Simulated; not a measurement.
# Zr3Zn (I4/mmm): convergence with smearing width

Aim: find how far smearing width must go before the results for Zr3Zn settle, at PBEsol. This setting moves, with any that are tied to it; all else stays.

All numbers are computed with an electronic-structure code; they aren't measurements. Logs are shortened: lines on timing, memory, paths and dates and some standing lists are left out, and cuts for length are marked.

### 1 The crystal as given

The structure is tetragonal, space group I4/mmm (No. 139). The conventional cell has a = 4.280 Å, b = 4.280 Å, c = 8.982 Å, α = 90.00°, β = 90.00°, γ = 90.00°. Zr (site symmetry 4/mmm) has 4 Zn at 3.03 Å and 8 Zr at 3.10 Å as nearest neighbours. Zr (site symmetry -4m2) is surrounded by 8 Zr at 3.03 to 3.10 Å and 4 Zn at 3.10 Å. Zn (site symmetry 4/mmm) has 12 Zr at 3.03 to 3.10 Å as nearest neighbours.

The cell comes from a database or a generator and needn't be the stable form of this composition.

### 2 With smearing width 0.3 eV

File input.yaml:

```yaml
crystal:
  lattice:
    - [-2.14017787, 2.14017787, 4.49100521]
    - [2.14017787, -2.14017787, 4.49100521]
    - [2.14017787, 2.14017787, -4.49100521]
  atoms:
    - { symbol: Zr, position: [0.5, 0.5, 0.0] }
    - { symbol: Zr, position: [0.25, 0.75, 0.5] }
    - { symbol: Zr, position: [0.75, 0.25, 0.5] }
    - { symbol: Zn, position: [0.0, 0.0, 0.0] }
hamiltonian:
  xc: pbesol
  pseudopotentials: { kind: paw_fr }
magnetization:
  noncollinear: true
  spin_orbit: true
kpoints:
  mp_grid: { grid: [7, 7, 7] }
scf:
  occupations: { method: fermi_dirac, width: 0.3 }
output:
  forces: true
  stress: true
  eigenvalues: true
```

Potentials or basis: built-in PAW.

The run is started by

```sh
$ dft run input.yaml --threads 2 --pin off --max-ram 5632MiB --backend cpu --events-out ev --progress --plain --runs-dir out
```

Log:

```text
Warning: RAYON_NUM_THREADS=2 ignored (pool sized by the plan → 2); use --threads N
band count auto-derived: 64 (N_el = 48.0; filled up to band 48; 58 by the electrons, moments and atoms)
Engine: dft, aarch64-unknown-linux-gnu
Pseudopotentials: kind: paw_fr
Pseudopotential: Zr, paw_fr, valence charge 12, recommended cutoff 420 eV (normal), Zr.paw#standard-fr
Pseudopotential: Zn, paw_fr, valence charge 12, recommended cutoff 420 eV (normal), Zn.paw#standard-fr
Functional definition: PBEsol
  exchange = pbesol_x
  correlation = pbesol_c
non-collinear run that drives no moment, with spin-orbit: no starting moment large enough to seed its density (crystal.atoms[].spin), no starting occupations that ask for one, no magnetisation constraint and no magnetic field, so the semilocal B_xc is pinned to zero
Crystal: 4 atoms, lattice volume = 82.282 Å³
Basis set: ecut = 420 eV, 1599 PW (Γ), exchange–correlation on 80×80×80 points (8 copies of the dense FFT grid, shifted against one another)
Bands: 64, of which v1, the nominal top of the filled ones, is band 48 counted from 1 (47 counted from 0)
Symmetry: 16 space group operations + 16 with time reversal
Magnetic group: BNS 139.532 (UNI 1192), of the structure as read, at distance tolerance 4.3e-5 Å
k-points: 40 of 343
Projection manifold: j_resolved (fully-relativistic pseudo-atomic orbitals)
Non-local potential: Zr, projectors of the file, l = 0: 3, l = 1: 4, l = 2: 4, l = 3: 4
Non-local potential: Zn, projectors of the file, l = 0: 2, l = 1: 4, l = 2: 6, l = 3: 2
PAW form: soft (Blöchl's): semilocal exchange-correlation on the pseudo side does not see the compensation charge
PAW frozen core: Zr, regenerated for the run's functional, and the local potential with it (the file was generated under x = pbe(κ = 0.804, μ = 0.2195149727645171), c = pbe(β = 0.06672455060314922))
PAW frozen core: Zn, regenerated for the run's functional, and the local potential with it (the file was generated under x = pbe(κ = 0.804, μ = 0.2195149727645171), c = pbe(β = 0.06672455060314922))
PAW one-centre angular grid: Zr, 590 points (default); XC on 64 Gauss nodes
PAW one-centre angular grid: Zn, 590 points (default); XC on 64 Gauss nodes
Initial density: superposition of atomic densities (chi_scale 0.1, normalization cell, long waves kept (reshape's long-wave potential 0.00 eV rms))
Initial wavefunctions: pseudopotential atomic-orbital guess
Functional: x = pbesol(κ = 0.804, μ = 0.12345679012345678), c = pbesol(β = 0.046)
SCF iter   1: F=—  HF=-15672.710695 eV  |F-HF|=—  |Δ(HF+E_count)|=         —  Δρ=1.17e-1  dr2=1.24e1  dr2_m=0.00e0 (ungated)  ethr=3.10e-3  |M|=0.00e0 ∫|m|=0.00e0 μB  |m|>n=0.0e0 m-floor=0.0e0 τ_xc=0.0e0  β_m=0.30  ⟨swp⟩=5.9  Hψ=5786  notcnv=0
preconditioner: auto → Kerker (q_TF=auto, 2.494 Å⁻¹)  [metal: Δε(μ)=0.037 eV  Ē_g=4.295 eV  σ=0.300 eV  W_gap=0.03  n_scr=14 (ndim 8)  ℏωp=20.1 eV  f_vac=0.000  D(μ)=4.24/eV (n_scr^D=36)]
spin=Noncollinear: Kerker preconditioning applied to the charge; magnetization (m_x, m_y, m_z) channels mix plain (no charge-response kernel on spin).
SCF iter   2: F=—  HF=-15671.146163 eV  |F-HF|=—  |Δ(HF+E_count)|=    1.56e0  Δρ=2.91e-2  dr2=1.35e0  dr2_m=0.00e0 (ungated)  ethr=3.10e-3  |M|=0.00e0 ∫|m|=0.00e0 μB  |m|>n=0.0e0 m-floor=0.0e0 τ_xc=0.0e0  β_m=0.30  ⟨swp⟩=2.3  Hψ=2282  notcnv=0
SCF iter   3: F=—  HF=-15670.805341 eV  |F-HF|=—  |Δ(HF+E_count)|=   3.41e-1  Δρ=2.25e-2  dr2=9.86e-1  dr2_m=0.00e0 (ungated)  ethr=2.81e-3  |M|=0.00e0 ∫|m|=0.00e0 μB  |m|>n=0.0e0 m-floor=0.0e0 τ_xc=0.0e0  β_m=0.47  ⟨swp⟩=2.0  Hψ=1951  notcnv=0
SCF iter   4: F=—  HF=-15670.478080 eV  |F-HF|=—  |Δ(HF+E_count)|=   3.27e-1  Δρ=6.18e-3  dr2=6.24e-2  dr2_m=0.00e0 (ungated)  ethr=2.05e-3  |M|=0.00e0 ∫|m|=0.00e0 μB  |m|>n=0.0e0 m-floor=0.0e0 τ_xc=0.0e0  β_m=0.69  ⟨swp⟩=2.0  Hψ=1682  notcnv=0
SCF iter   5: F=—  HF=-15670.479686 eV  |F-HF|=—  |Δ(HF+E_count)|=   1.61e-3  Δρ=6.03e-3  dr2=2.13e-2  dr2_m=0.00e0 (ungated)  ethr=1.30e-4  |M|=0.00e0 ∫|m|=0.00e0 μB  |m|>n=0.0e0 m-floor=0.0e0 τ_xc=0.0e0  β_m=0.84  ⟨swp⟩=2.0  Hψ=2008  notcnv=0
SCF iter   6: F=—  HF=-15670.475196 eV  |F-HF|=—  |Δ(HF+E_count)|=   4.49e-3  Δρ=2.58e-3  dr2=4.13e-3  dr2_m=0.00e0 (ungated)  ethr=4.44e-5  |M|=0.00e0 ∫|m|=0.00e0 μB  |m|>n=0.0e0 m-floor=0.0e0 τ_xc=0.0e0  β_m=0.92  ⟨swp⟩=2.0  Hψ=1476  notcnv=0
SCF iter   7: F=—  HF=-15670.474108 eV  |F-HF|=—  |Δ(HF+E_count)|=   1.09e-3  Δρ=4.73e-4  dr2=1.47e-4  dr2_m=0.00e0 (ungated)  ethr=8.60e-6  |M|=0.00e0 ∫|m|=0.00e0 μB  |m|>n=0.0e0 m-floor=0.0e0 τ_xc=0.0e0  β_m=0.88  ⟨swp⟩=2.0  Hψ=1562  notcnv=0
SCF iter   8: F=—  HF=-15670.474075 eV  |F-HF|=—  |Δ(HF+E_count)|=   3.26e-5  Δρ=8.91e-5  dr2=7.23e-6  dr2_m=0.00e0 (ungated)  ethr=3.07e-7  |M|=0.00e0 ∫|m|=0.00e0 μB  |m|>n=0.0e0 m-floor=0.0e0 τ_xc=0.0e0  β_m=0.87  ⟨swp⟩=2.0  Hψ=1714  notcnv=0
SCF iter   9: F=—  HF=-15670.473999 eV  |F-HF|=—  |Δ(HF+E_count)|=   7.64e-5  Δρ=2.15e-5  dr2=2.68e-7  dr2_m=0.00e0 (ungated)  ethr=1.51e-8  |M|=0.00e0 ∫|m|=0.00e0 μB  |m|>n=0.0e0 m-floor=0.0e0 τ_xc=0.0e0  β_m=0.94  ⟨swp⟩=2.0  Hψ=1795  notcnv=0
SCF iter  10: F=-15670.473999 eV  HF=-15670.473999 eV  |F-HF|=2.33e-9  |Δ(HF+E_count)|=   3.23e-8  Δρ=3.37e-6  dr2=5.68e-9  dr2_m=0.00e0 (ungated)  ethr=2.08e-10  |M|=0.00e0 ∫|m|=0.00e0 μB  |m|>n=0.0e0 m-floor=0.0e0 τ_xc=0.0e0  ⟨swp⟩=5.5  Hψ=4249  notcnv=0
SCF 1 converged in 10 iterations: F = -15670.473999 eV  dr2 = 5.68e-9
SCF converged after 10 iterations
Magnetization: |M| = 0.0000 μB,  M = (+0.0000, +0.0000, +0.0000) μB
Absolute magnetization: 0.0000 μB (∫|m|)
  site 0: m = (+0.0000, +0.0000, +0.0000) μB, |m| = 0.0000 μB  (R = 1.25 Å)
  site 1: m = (+0.0000, +0.0000, +0.0000) μB, |m| = 0.0000 μB  (R = 1.25 Å)
  site 2: m = (+0.0000, +0.0000, +0.0000) μB, |m| = 0.0000 μB  (R = 1.25 Å)
  site 3: m = (+0.0000, +0.0000, +0.0000) μB, |m| = 0.0000 μB  (R = 1.25 Å)
Free energy (F): -15670.473999 eV
Harris-Foulkes:  -15670.473999 eV  (|F-HF|=2.33e-9)
Internal energy: -15669.272670 eV  (E = F + TS)
E sigma→0 (E₀):  -15669.873334 eV
Entropy (-TS):   -1.201329 eV (-300.332 meV/atom)
Fermi energy:    13.568133 eV
--- Per-component energies (eV) ---
  E_band       = -208.233601
  E_kinetic    = 1132.004147
  E_local      = -3423.427546  (includes V_loc(G=0)·N_el)
  E_nonlocal   = 857.600506
  E_hartree    = 1242.115443
  E_xc         = -617.949107
  E_vxc        = -624.710895  (∫ρ·V_xc dr)
  E_paw        = -10489.561685  (= ΣΔE_a)
  E_vpaw       = -633.931948  (= ΣTr[D̂ρ^β])
  E_aug_tail   = -0.000284  (compensation charges beyond the density's cutoff)
  E_ewald      = -4371.353528
  E_core_change = 1.299384  (= ΣΔE_core)
  E_smearing   = -1.201329  (= −TS)
  E_closure    = 0.000000  (closes the sum)
  Σ components = -15670.473999   (vs F -15670.473999, Δ=0.00e0)
--- Forces (eV/Å), atoms counted from 1 ---
  atom   1  Zr    -0.00000000     0.00000000    -0.00000000
  atom   2  Zr     0.00000000    -0.00000000     0.00000000
  atom   3  Zr     0.00000000     0.00000000     0.00000000
  atom   4  Zn    -0.00000000     0.00000000     0.00000000
  max |Σ_I F_I| component: 8.67e-19 eV/Å
--- Stress (GPa, compression-positive) ---
       -2.229293      -0.000000      -0.000000
       -0.000000      -2.229293      -0.000000
       -0.000000       0.000000      -1.983322
  P = ⅓ Tr σ = -2.1473 GPa (-21.473 kbar)
--- Band table (eV; the first three rows and the last of 40) ---
  k-point 0: bands = ["-34.8948", "-34.8948", "-34.6879", "-34.6879", "-34.6384", "-34.6384", "-14.2642", "-14.2642", "-14.2471", "-14.2471", "-13.7398", "-13.7398", "-12.6730", "-12.6730", "-12.5889", "-12.5889", "-12.3881", "-12.3881", "-12.3545", "-12.3545", "-11.8861", "-11.8861", "-11.8374", "-11.8374", "6.6580", "6.6580", "6.6739", "6.6739", "6.8650", "6.8650", "6.9905", "6.9905", "7.0327", "7.0327", "7.0480", "7.0480", "10.9452", "10.9452", "11.1320", "11.1320", "12.1673", "12.1673", "12.5891", "12.5891", "12.6380", "12.6380", "13.6649", "13.6649", "14.0848", "14.0848", "14.1029", "14.1029", "15.4778", "15.4778", "16.0802", "16.0802", "16.2708", "16.2708", "16.3875", "16.3875", "17.5906", "17.5906", "17.6014", "17.6014"]
  k-point 1: bands = ["-34.8744", "-34.8744", "-34.6907", "-34.6907", "-34.6556", "-34.6556", "-14.2516", "-14.2516", "-14.2234", "-14.2234", "-13.7870", "-13.7870", "-12.6636", "-12.6636", "-12.5309", "-12.5309", "-12.4658", "-12.4658", "-12.2591", "-12.2591", "-11.9616", "-11.9616", "-11.8773", "-11.8773", "6.6716", "6.6716", "6.6964", "6.6964", "7.0077", "7.0077", "7.0354", "7.0354", "7.0523", "7.0523", "7.2986", "7.2986", "11.1805", "11.1805", "11.5166", "11.5166", "11.7783", "11.7783", "12.6296", "12.6296", "12.8036", "12.8036", "13.6917", "13.6917", "13.8399", "13.8399", "14.0094", "14.0094", "14.5922", "14.5922", "16.1742", "16.1742", "16.3992", "16.3992", "16.5373", "16.5373", "17.1494", "17.1494", "17.8838", "17.8838"]
  k-point 2: bands = ["-34.8246", "-34.8246", "-34.7008", "-34.7008", "-34.6940", "-34.6940", "-14.2340", "-14.2340", "-14.1836", "-14.1836", "-13.9228", "-13.9228", "-12.6510", "-12.6510", "-12.5255", "-12.5255", "-12.4175", "-12.4175", "-12.1249", "-12.1249", "-12.1137", "-12.1137", "-11.9095", "-11.9095", "6.6786", "6.6786", "6.7161", "6.7161", "7.0130", "7.0130", "7.0669", "7.0669", "7.0687", "7.0687", "8.3258", "8.3258", "10.5171", "10.5171", "12.2044", "12.2044", "12.4180", "12.4180", "12.7078", "12.7078", "13.0231", "13.0231", "13.1710", "13.1710", "13.5707", "13.5707", "13.9611", "13.9611", "14.4788", "14.4788", "15.3135", "15.3135", "16.2868", "16.2868", "16.7417", "16.7417", "16.8803", "16.8803", "17.0030", "17.0030"]
  k-point 39: bands = ["-34.8137", "-34.8137", "-34.7613", "-34.7613", "-34.6477", "-34.6477", "-14.2602", "-14.2602", "-14.1062", "-14.1062", "-13.9146", "-13.9146", "-12.6678", "-12.6678", "-12.4651", "-12.4651", "-12.2635", "-12.2635", "-12.2564", "-12.2564", "-12.1599", "-12.1599", "-11.9138", "-11.9138", "6.6411", "6.6411", "6.6635", "6.6635", "6.9756", "6.9756", "7.0056", "7.0056", "7.0089", "7.0089", "8.4369", "8.4369", "9.9018", "9.9018", "10.9981", "10.9981", "12.0525", "12.0525", "12.2368", "12.2368", "12.3167", "12.3167", "12.7316", "12.7316", "14.2501", "14.2501", "14.5830", "14.5830", "15.1011", "15.1011", "16.2638", "16.2638", "16.6486", "16.6486", "16.8017", "16.8017", "17.3189", "17.3189", "17.6778", "17.6778"]
```

Run time: 20 s. Hardware: 2 threads of Arm Neoverse V2, shared host; peak memory 0.8 GiB.

Results:

- Free energy: -15670.4740 eV
- Pressure: -2.1 GPa
- Band gap on the k mesh: none (metal or under the smearing width)

### 3 With smearing width 0.2 eV

input.yaml: that of step 2 with these lines changed.

```diff
@@ -19,3 +19,3 @@
 scf:
-  occupations: { method: fermi_dirac, width: 0.3 }
+  occupations: { method: fermi_dirac, width: 0.2 }
 output:
```

Potentials or basis: built-in PAW.

The run is started by

```sh
$ dft run input.yaml --threads 2 --pin off --max-ram 5632MiB --backend cpu --events-out ev --progress --plain --runs-dir out
```

Run time: 19 s. Hardware: 2 threads of Arm Neoverse V2, shared host; peak memory 0.79 GiB.

Results:

* Free energy: -15670.1470 eV
* Pressure: -3.0 GPa
* Band gap on the k mesh: none (metal or under the smearing width)

### 4 With smearing width 0.15 eV

input.yaml: that of step 3 with these lines changed.

```diff
@@ -19,3 +19,3 @@
 scf:
-  occupations: { method: fermi_dirac, width: 0.2 }
+  occupations: { method: fermi_dirac, width: 0.15 }
 output:
```

The run is started by

```sh
$ dft run input.yaml --threads 2 --pin off --max-ram 5632MiB --backend cpu --events-out ev --progress --plain --runs-dir out
```

Wall time 19 s (2 threads of Arm Neoverse V2, shared host); peak memory 0.79 GiB.

What came out:

* Free energy: -15670.0388 eV
* Pressure: -3.2 GPa
* Band gap on the k mesh: none (metal or under the smearing width)

### 5 With smearing width 0.1 eV

input.yaml: that of step 4 with these lines changed.

```diff
@@ -19,3 +19,3 @@
 scf:
-  occupations: { method: fermi_dirac, width: 0.15 }
+  occupations: { method: fermi_dirac, width: 0.1 }
 output:
```

The run is started by

```sh
$ dft run input.yaml --threads 2 --pin off --max-ram 5632MiB --backend cpu --events-out ev --progress --plain --runs-dir out
```

Run time: 19 s. Hardware: 2 threads of Arm Neoverse V2, shared host; peak memory 0.78 GiB.

What came out:

| Property | Result |
| --- | --- |
| Free energy | -15669.9667 eV |
| Pressure | -3.4 GPa |
| Band gap on the k mesh | none (metal or under the smearing width) |

### 6 With smearing width 0.05 eV

input.yaml: that of step 5 with these lines changed.

```diff
@@ -19,3 +19,3 @@
 scf:
-  occupations: { method: fermi_dirac, width: 0.1 }
+  occupations: { method: fermi_dirac, width: 0.05 }
 output:
```

Potentials or basis: built-in PAW.

The run is started by

```sh
$ dft run input.yaml --threads 2 --pin off --max-ram 5632MiB --backend cpu --events-out ev --progress --plain --runs-dir out
```

Run time: 19 s. Hardware: 2 threads of Arm Neoverse V2, shared host; peak memory 0.78 GiB.

The run converged. Its results:

* Free energy: -15669.9288 eV
* Pressure: -3.5 GPa
* Band gap on the k mesh: none (metal or under the smearing width)

### 7 With smearing width 0.025 eV

input.yaml: that of step 6 with these lines changed.

```diff
@@ -19,3 +19,3 @@
 scf:
-  occupations: { method: fermi_dirac, width: 0.05 }
+  occupations: { method: fermi_dirac, width: 0.025 }
 output:
```

The run is started by

```sh
$ dft run input.yaml --threads 2 --pin off --max-ram 5632MiB --backend cpu --events-out ev --progress --plain --runs-dir out
```

It took 19 s on 2 threads of Arm Neoverse V2, shared host; peak memory 0.78 GiB.

Results (log left out):

| Item | Value |
| --- | --- |
| Free energy | -15669.9211 eV |
| Pressure | -3.6 GPa |
| Band gap on the k mesh | none (metal or under the smearing width) |

### 8 With smearing width 0.01 eV

input.yaml: that of step 7 with these lines changed.

```diff
@@ -19,3 +19,3 @@
 scf:
-  occupations: { method: fermi_dirac, width: 0.025 }
+  occupations: { method: fermi_dirac, width: 0.01 }
 output:
```

The run is started by

```sh
$ dft run input.yaml --threads 2 --pin off --max-ram 5632MiB --backend cpu --events-out ev --progress --plain --runs-dir out
```

It took 19 s on 2 threads of Arm Neoverse V2, shared host; peak memory 0.78 GiB.

The run converged. Its results:

```
Free energy            : -15669.9188 eV
Pressure               : -3.6 GPa
Band gap on the k mesh : none (metal or under the smearing width)
```

### 9 With smearing width 0.005 eV

input.yaml: that of step 8 with these lines changed.

```diff
@@ -19,3 +19,3 @@
 scf:
-  occupations: { method: fermi_dirac, width: 0.01 }
+  occupations: { method: fermi_dirac, width: 0.005 }
 output:
```

Potentials or basis: built-in PAW.

The run is started by

```sh
$ dft run input.yaml --threads 2 --pin off --max-ram 5632MiB --backend cpu --events-out ev --progress --plain --runs-dir out
```

Run time: 24 s. Hardware: 2 threads of Arm Neoverse V2, shared host; peak memory 0.78 GiB.

It converged, with:

```yaml
Free_energy: -15669.9183 eV
Pressure: -3.6 GPa
Band_gap_on_the_k_mesh: none (metal or under the smearing width)
```

### 10 Result

```
smearing width  energy less the tightest run, at zero smearing (meV/atom)  pressure (GPa)  SCF cycles  CPU time (s)  peak memory (GiB)
        0.3 eV                                                      11.20           -2.15          10            39                0.8
        0.2 eV                                                       6.05           -2.95          10            38               0.79
       0.15 eV                                                       3.54           -3.24          10            38               0.79
        0.1 eV                                                       1.51           -3.44          10            38               0.78
       0.05 eV                                                       0.06           -3.54          10            38               0.78
      0.025 eV                                                      -0.12           -3.56          10            38               0.78
       0.01 eV                                                      -0.02           -3.57          10            38               0.78
      0.005 eV                                                       0.00           -3.57          12            47               0.78
```

Against the tightest run, the energy stays within 1 meV/atom from 0.05 eV on; the pressure stays within 0.1 GPa from 0.05 eV on. Narrower smearing needs a denser k mesh, so at a fixed mesh the narrowest width isn't the most accurate. The tightest run that finished is the yardstick and may itself not be fully converged.

Caveats: the PAW data sets come from PBE, with cores solved anew for the run's functional, which leaves a small shift of forces and pressure.
